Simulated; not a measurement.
# TaHO (singlet): trial inputs and their diagnosis at distance Ta1–O2 = 6.215 Å

3 inputs are run for TaHO (singlet) as typed; the log has to tell whether the result can be used and what must change.

Method: the settings change from run to run; program: unnamed code, Gaussian basis.

32 further runs of the same task are left out: 10 for a known fault of the program, 3 for a mislabelled method, 14 that didn't finish, 5 set aside as unsound or not needed.

**1. What is computed**

The geometry derives from a PBE0/def2-TZVP stationary point (not a proven minimum). One bond is set to the value named and the two fragments are kept rigid. No spin-orbit coupling is included. Elements past krypton take def2 core potentials.

3 atoms, charge 0, spin multiplicity 1.

Atoms are counted from 1 here; the program's logs count them from 0.

Bond lengths: O2–H3 0.954 Å.

**2. Attempt 1**

File in.yaml:

```yaml
crystal:
  periodic: [false, false, false]
  atoms:
    - {symbol: Ta, position_ang: [0.000000, 0.000000, 4.461200]}
    - {symbol: O, position_ang: [0.000000, 0.000000, -1.753800]}
    - {symbol: H, position_ang: [0.000000, 0.000000, -2.707400]}
basis:
  gaussian: {orbitals: def2-SVP, fitting: {mean_field: def2-universal-jkfit}}
magnetization: {spin_polarized: false}
correlation: {method: fic_mrcisd_q, electrons: outside_noble_gas}
scf: {lower_state_search: off}
```

Started as:

```
$ dft run in.yaml --threads 1 --pin off --events-out ev --progress --plain --max-ram 2393MiB
```

Standard output:

```text
Error: this correlation method needs an active space: name one as the reference
```

Wall time 0.03 s (1 thread of Intel Xeon 6975P-C, shared host).

Diagnosis: The run was refused. This method needs an active space and has none. Fix: add an active_space block.

**3. Attempt 2**

File in.yaml:

```yaml
crystal:
  periodic: [false, false, false]
  atoms:
    - {symbol: Ta, position_ang: [0.000000, 0.300000, -1.703800]}
    - {symbol: O, position_ang: [0.000000, 0.000000, -1.753800]}
    - {symbol: H, position_ang: [0.000000, 0.000000, -2.707400]}
basis:
  gaussian: {orbitals: def2-SVP}
magnetization: {spin_polarized: true, initial_magnetization: 0}
correlation: {method: mp2, electrons: all}
```

Same command.

Standard output:

```text
Functional definition: HF
  name "HF"
  cite "Fock, Z. Phys. 61, 126 (1930) doi:10.1007/BF01340294"
  parent pbe
  exchange = exact_x
  correlation = 0
498 factors; integrals over basis functions are off by at most 6.3e-4 eV
mean field evaluation 1: about -708.2312 eV, gradient 4.4e1 eV
mean field evaluation 2: about -708.4048 eV, gradient 4.4e1 eV
mean field evaluation 4: about -710.9846 eV, gradient 4.2e0 eV
mean field evaluation 8: about -711.0515 eV, gradient 1.5e-3 eV
a density is far from that of the atoms, so the factors are made again for it
579 factors; integrals over basis functions are off by at most 3.2e-4 eV
mean field evaluation 16: about -711.0517 eV, gradient 3.4e-4 eV
mean field -711.05171002 eV, -26.1306683751 hartree, gradient 5.6e-6 eV, S^2 0.000000; 1 other end points of the search recorded, 0 dependent functions left out
reference -711.05171002 eV, -26.1306683751 hartree; 11, 11 occupied and 40, 40 virtual orbitals, 579 factors
second order -9.30067521 eV of doubles, -0.00000000 eV of singles
Total energy: -720.35238523 eV, -26.4724618849 hartree
```

Wall time 0.54 s (1 thread of Intel Xeon 6975P-C, shared host).

**Diagnosis.** The run converged, which proves nothing about the input. One atom lies on top of another. The shortest distance is 0.30 Å, against 0.95 Å in the geometry of step 1. Its energy belongs to another geometry. Fix: restore its position.

**4. Attempt 3**

File in.yaml:

```yaml
crystal:
  periodic: [false, false, false]
  atoms:
    - {symbol: Ta, position_ang: [0.000000, 0.000000, 4.461200]}
    - {symbol: O, position_ang: [0.000000, 0.000000, -1.753800]}
    - {symbol: H, position_ang: [0.000000, 0.000000, -2.707400]}
basis:
  gaussian: {orbitals: def2-SVP}
magnetization: {spin_polarized: false}
correlation: {method: fic_mrcisd_q, electrons: all}
accuracy: high
scf: {lower_state_search: light}
```

Launched as before.

Standard output:

```text
Error: this correlation method needs an active space: name one as the reference
```

It took 0.03 s on 1 thread of Intel Xeon 6975P-C, shared host.

What is wrong: The run was refused. This method needs an active space and has none. To mend it, add an active_space block.

**5. Summary**

```tsv
attempt	level	ended	cause	time
1	'fic_mrcisd_q'/def2-SVP	refused	this method needs an active space and has none	0.03 s
2	MP2 on UHF/def2-SVP	converged	one atom lies on top of another	0.54 s
3	'fic_mrcisd_q'/def2-SVP	refused	this method needs an active space and has none	0.03 s
```

2 refused, 1 converged. The input that converges on a wrong geometry or spin is the dangerous one: no error points at it, so geometry and ⟨S²⟩ have to be checked.
